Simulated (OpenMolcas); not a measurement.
# Os³⁺ among point charges: CASSCF and CASPT2 levels and susceptibility, part 2 of 2

Aim: the splitting of the states of Os³⁺ in the field of 6 point charges, its lowest levels with spin-orbit coupling and its magnetic susceptibility.

OpenMolcas 26.06; ANO-RCC-VDZP, DKH2, active space 5 electrons in 5 orbitals (5d), orbitals: per spin and parity. Surroundings: 6 point charges of -1.7 e arranged as a trigonal antiprism (D3d), 1.95 Å from the ion, with a polar angle of 64.6° against the regular 54.74°. The steps go on from the part before.

## Step 7: CASPT2: IPEA 0.25, imaginary shift 0.1 (closed shells correlated: 5s 5p)

Input file a.inp:

```
>>> COPY JOB001 $Project.JobIph
&CASPT2
Multistate=1 1
Frozen=14 16
IPEA=0.25
Imaginary=0.1
MaxIter=60
WThr=0.0 0.3 0.05
PrWF=0.5
NoMix
>>> COPY JOB002 $Project.JobIph
&CASPT2
Multistate=24 1 2 3 4 5 6 7 8 9 10 11 12 13 14 15 16 17 18 19 20 21 22
23 24
NoMult
Frozen=14 16
IPEA=0.25
Imaginary=0.1
MaxIter=60
WThr=0.0 0.3 0.05
PrWF=0.5
NoMix
>>> COPY JOB003 $Project.JobIph
&CASPT2
Multistate=75 1 2 3 4 5 6 7 8 9 10 11 12 13 14 15 16 17 18 19 20 21 22
23 24 25 26 27 28 29 30 31 32 33 34 35 36 37 38 39 40 41 42 43 44 45 46
47 48 49 50 51 52 53 54 55 56 57 58 59 60 61 62 63 64 65 66 67 68 69 70
71 72 73 74 75
NoMult
Frozen=14 16
IPEA=0.25
Imaginary=0.1
MaxIter=60
WThr=0.0 0.3 0.05
PrWF=0.5
NoMix
```

Started as:

```console
OMP_NUM_THREADS=1 MOLCAS_MEM=1689 MOLCAS_PROJECT=a pymolcas a.inp > a.log
```

Output:

```text
Orbital specifications:
      -----------------------

      Symmetry species                           1   2
                                                ag  au
      Frozen orbitals                           14  16
      Inactive orbitals                          1   3
      Active orbitals                            5   0
      Secondary orbitals                        16  13
      Deleted orbitals                           0   0
      Number of basis functions                 36  32
Type of calculation                        SS-CASPT2
      Fock operator                              state-specific
      IPEA shift                                 0.25
      Real shift                                 0.00
      Imaginary shift                            0.10
      The input orbitals will be transformed to quasi-canonical
Reference energy:      -17244.1764386180
      E2 (Non-variational):      -0.2088717707
      Shift correction:          -0.0001152171
      E2 (Variational):          -0.2089869878
      Total energy:          -17244.3854256058
      Residual norm:              0.0000004885
      Reference weight:           0.96190
      Contributions to the CASPT2 correlation energy
      Active & Virtual Only:         -0.0375629992
      One Inactive Excited:          -0.1044399039
      Two Inactive Excited:          -0.0668688675
::    CASPT2 Root  1     Total energy: -17244.38542561
Orbital specifications:
      -----------------------

      Symmetry species                           1   2
                                                ag  au
      Frozen orbitals                           14  16
      Inactive orbitals                          1   3
      Active orbitals                            5   0
      Secondary orbitals                        16  13
      Deleted orbitals                           0   0
      Number of basis functions                 36  32
Type of calculation                        SS-CASPT2
      Fock operator                              state-specific
      IPEA shift                                 0.25
      Real shift                                 0.00
      Imaginary shift                            0.10
      The input orbitals will be transformed to quasi-canonical
Reference energy:      -17244.1521672531
      E2 (Non-variational):      -0.2273343089
      Shift correction:          -0.0001879323
      E2 (Variational):          -0.2275222412
      Total energy:          -17244.3796894943
      Residual norm:              0.0000003097
      Reference weight:           0.95264
      Contributions to the CASPT2 correlation energy
      Active & Virtual Only:         -0.0522048416
      One Inactive Excited:          -0.1031532326
      Two Inactive Excited:          -0.0719762347
Reference energy:      -17244.1521672183
      E2 (Non-variational):      -0.2272822282
      Shift correction:          -0.0001862081
      E2 (Variational):          -0.2274684363
      Total energy:          -17244.3796356546
      Residual norm:              0.0000003073
      Reference weight:           0.95273
      Contributions to the CASPT2 correlation energy
      Active & Virtual Only:         -0.0521665766
      One Inactive Excited:          -0.1031477670
      Two Inactive Excited:          -0.0719678847
::    CASPT2 Root  1     Total energy: -17244.37968949
::    CASPT2 Root  2     Total energy: -17244.37963565
::    CASPT2 Root  3     Total energy: -17244.34754170
::    CASPT2 Root  4     Total energy: -17244.33737773
::    CASPT2 Root  5     Total energy: -17244.33748876
::    CASPT2 Root  6     Total energy: -17244.32824565
::    CASPT2 Root  7     Total energy: -17244.31867772
::    CASPT2 Root  8     Total energy: -17244.31850476
::    CASPT2 Root  9     Total energy: -17244.29423354
::    CASPT2 Root 10     Total energy: -17244.28051462
::    CASPT2 Root 11     Total energy: -17244.28064328
::    CASPT2 Root 12     Total energy: -17244.28049089
::    CASPT2 Root 13     Total energy: -17244.27225676
::    CASPT2 Root 14     Total energy: -17244.27239172
::    CASPT2 Root 15     Total energy: -17244.24463003
::    CASPT2 Root 16     Total energy: -17244.22195186
::    CASPT2 Root 17     Total energy: -17244.21118042
::    CASPT2 Root 18     Total energy: -17244.21132157
::    CASPT2 Root 19     Total energy: -17244.17566581
::    CASPT2 Root 20     Total energy: -17244.17183297
::    CASPT2 Root 21     Total energy: -17244.17188496
::    CASPT2 Root 22     Total energy: -17244.16138320
::    CASPT2 Root 23     Total energy: -17244.10870787
::    CASPT2 Root 24     Total energy: -17244.10868914
Orbital specifications:
      -----------------------

      Symmetry species                           1   2
                                                ag  au
      Frozen orbitals                           14  16
      Inactive orbitals                          1   3
      Active orbitals                            5   0
      Secondary orbitals                        16  13
      Deleted orbitals                           0   0
      Number of basis functions                 36  32
Type of calculation                        SS-CASPT2
      Fock operator                              state-specific
      IPEA shift                                 0.25
      Real shift                                 0.00
      Imaginary shift                            0.10
      The input orbitals will be transformed to quasi-canonical
Reference energy:      -17244.1375410296
      E2 (Non-variational):      -0.2337196084
      Shift correction:          -0.0002173813
      E2 (Variational):          -0.2339369897
      Total energy:          -17244.3714780193
      Residual norm:              0.0000005064
      Reference weight:           0.94968
      Contributions to the CASPT2 correlation energy
      Active & Virtual Only:         -0.0579426730
      One Inactive Excited:          -0.1019739934
      Two Inactive Excited:          -0.0738029419
Reference energy:      -17244.1375410016
      E2 (Non-variational):      -0.2337868121
      Shift correction:          -0.0002319269
      E2 (Variational):          -0.2340187390
      Total energy:          -17244.3715597406
      Residual norm:              0.0000009526
      Reference weight:           0.94938
      Contributions to the CASPT2 correlation energy
      Active & Virtual Only:         -0.0580183084
      One Inactive Excited:          -0.1019610517
      Two Inactive Excited:          -0.0738074519
::    CASPT2 Root  1     Total energy: -17244.37147802
::    CASPT2 Root  2     Total energy: -17244.37155974
::    CASPT2 Root  3     Total energy: -17244.34843187
::    CASPT2 Root  4     Total energy: -17244.32522446
::    CASPT2 Root  5     Total energy: -17244.32529051
::    CASPT2 Root  6     Total energy: -17244.31686243
::    CASPT2 Root  7     Total energy: -17244.31687629
::    CASPT2 Root  8     Total energy: -17244.31543960
::    CASPT2 Root  9     Total energy: -17244.31550337
::    CASPT2 Root 10     Total energy: -17244.29624330
::    CASPT2 Root 11     Total energy: -17244.29331157
::    CASPT2 Root 12     Total energy: -17244.28560109
::    CASPT2 Root 13     Total energy: -17244.28561829
::    CASPT2 Root 14     Total energy: -17244.27147424
::    CASPT2 Root 15     Total energy: -17244.27509250
::    CASPT2 Root 16     Total energy: -17244.27502036
::    CASPT2 Root 17     Total energy: -17244.27239651
::    CASPT2 Root 18     Total energy: -17244.27250021
::    CASPT2 Root 19     Total energy: -17244.26138332
::    CASPT2 Root 20     Total energy: -17244.26543133
::    CASPT2 Root 21     Total energy: -17244.26535708
::    CASPT2 Root 22     Total energy: -17244.25598943
::    CASPT2 Root 23     Total energy: -17244.25476091
::    CASPT2 Root 24     Total energy: -17244.25290885
::    CASPT2 Root 25     Total energy: -17244.25284390
::    CASPT2 Root 26     Total energy: -17244.23903190
::    CASPT2 Root 27     Total energy: -17244.23891146
::    CASPT2 Root 28     Total energy: -17244.23522967
::    CASPT2 Root 29     Total energy: -17244.22849456
::    CASPT2 Root 30     Total energy: -17244.22873874
```

This run: 12 s of run time, 1 thread of Arm Neoverse V1, shared host.

SS-CASPT2: lowest energy less the reference's lowest, -0.2090 hartree; reference weights 0.944 to 0.962.

Spin-free states, with their symmetry labels:

```
state  degeneracy  E (cm-1)  free-ion L (%)
  6A1           1         0         S (100)
   4E           2      1265          G (41)
   2E           2      3052          H (24)
  2A1           1      8119          F (26)
  4A2           1      8315          G (59)
   4E           2     10533          G (36)
  4A1           1     12550          G (52)
   2E           2     13205          I (40)
   4E           2     14668          G (64)
  2A2           1     15045          F (54)
  2A1           1     15048          I (32)
   2E           2     15353          I (29)
  2A2           1     19573          I (48)
  4A1           1     20014          G (66)
  2A2           1     20217          F (35)
   2E           2     21907          I (40)
   4E           2     23011          G (71)
  4A1           1     23031          G (65)
   2E           2     24223          G (46)
   2E           2     24796          D (25)
   4E           2     24823          D (65)
  2A1           1     25009          I (59)
   2E           2     26344          I (33)
  2A1           1     27224          I (48)
```

With spin-orbit coupling:

```
E (cm-1)  Degeneracy  Label  2S+1               g
       0           2   E1/2     4  1.20 2.54 2.54
    2900           2   E3/2     4  0.00 0.00 3.22
    3990           2   E1/2     6  2.24 2.24 3.49
    6690           2   E1/2     6  1.41 1.41 3.47
    7410           2   E3/2     6  0.00 0.00 1.68
    9310           2   E1/2     4  0.73 0.73 1.80
    9790           2   E1/2     4  0.85 0.85 3.87
   11400           2   E1/2     4  2.64 2.64 3.31
   11930           2   E3/2     2  0.00 0.00 1.60
   13730           2   E1/2     4  0.88 0.88 1.32
   14780           2   E3/2     4  0.00 0.00 1.57
   15060           2   E1/2     4  0.38 0.38 1.68
   16230           2   E1/2     2  1.06 1.06 2.81
   16830           2   E1/2     4  0.02 0.02 0.10
   18420           2   E3/2     4  0.00 0.00 3.92
   18560           2   E1/2     4  0.67 1.29 1.29
   19400           2   E3/2     2  0.00 0.00 1.34
   20060           2   E1/2     4  1.78 1.78 2.12
   20460           2   E3/2     4  0.00 0.00 3.13
   20610           2   E1/2     4  1.02 1.02 1.18
   21740           2   E1/2     4  0.69 0.69 1.81
   22120           2   E1/2     4  0.63 0.63 7.58
   23590           2   E3/2     4  0.00 0.00 4.53
   23700           2   E1/2     2  0.48 1.00 1.00
```

Powder χT (cm³ K/mol): 0.45 at 2 K, 0.45 at 5 K, 0.46 at 10 K, 0.46 at 20 K, 0.48 at 50 K, 0.52 at 100 K, 0.55 at 150 K, 0.58 at 200 K, 0.62 at 250 K, 0.65 at 300 K.

## Step 8: The methods side by side

A. CASSCF
B. SS-CASPT2, IPEA 0.25, imaginary shift 0.1 (closed shells correlated: 5s 5p)

```
method  ground state  first gap with spin-orbit (cm-1)  χT at 300 K
     A           6A1                            1599.8         1.33
     B           6A1                            2902.4         0.65
```

## Step 9: What came out

What follows sums up all 2 parts.

| quantity | value |
| --- | --- |
| method | SS-CASPT2, IPEA 0.25, imaginary shift 0.1 (closed shells correlated: 5s 5p) |
| spin-free ground state | 6A1, 1-fold in its orbital part |
| lowest level | 2-fold E1/2, g = 1.20, 2.54, 2.54 |
| next level | 2902.4 cm⁻¹ |
| χT at 300 K | 0.65 cm³ K/mol |
| effective moment at 300 K | 2.28 μB |

Cost by method:

```
                                              method  time of its own steps  time with the reference
                                           A. CASSCF                   28 s                     28 s
B. SS-CASPT2, IPEA 0.25, imaginary shift 0.1, +5s 5p                   12 s                     40 s
```

Times are of one thread on a shared host.

**Reading.** The spin-free ground state (6A1) comes to 100 % from free-ion S terms and keeps the highest spin of the shell. χT at 300 K is 0.65, against 4.39 cm³ K/mol for the spin alone, so spin-orbit coupling lowers it. An active space of the d shell alone favours high spin; real ions in strong fields can be low spin. CASPT2 does not keep the components of a term degenerate, and the means are used. The field of point charges can differ much from that of real complexes. With metal d orbitals alone active, the gaps between spin states are rough; where two lie within a few thousand cm-1, their order is open. Point charges carry no covalency, so the field is a model and not that of real ligands.
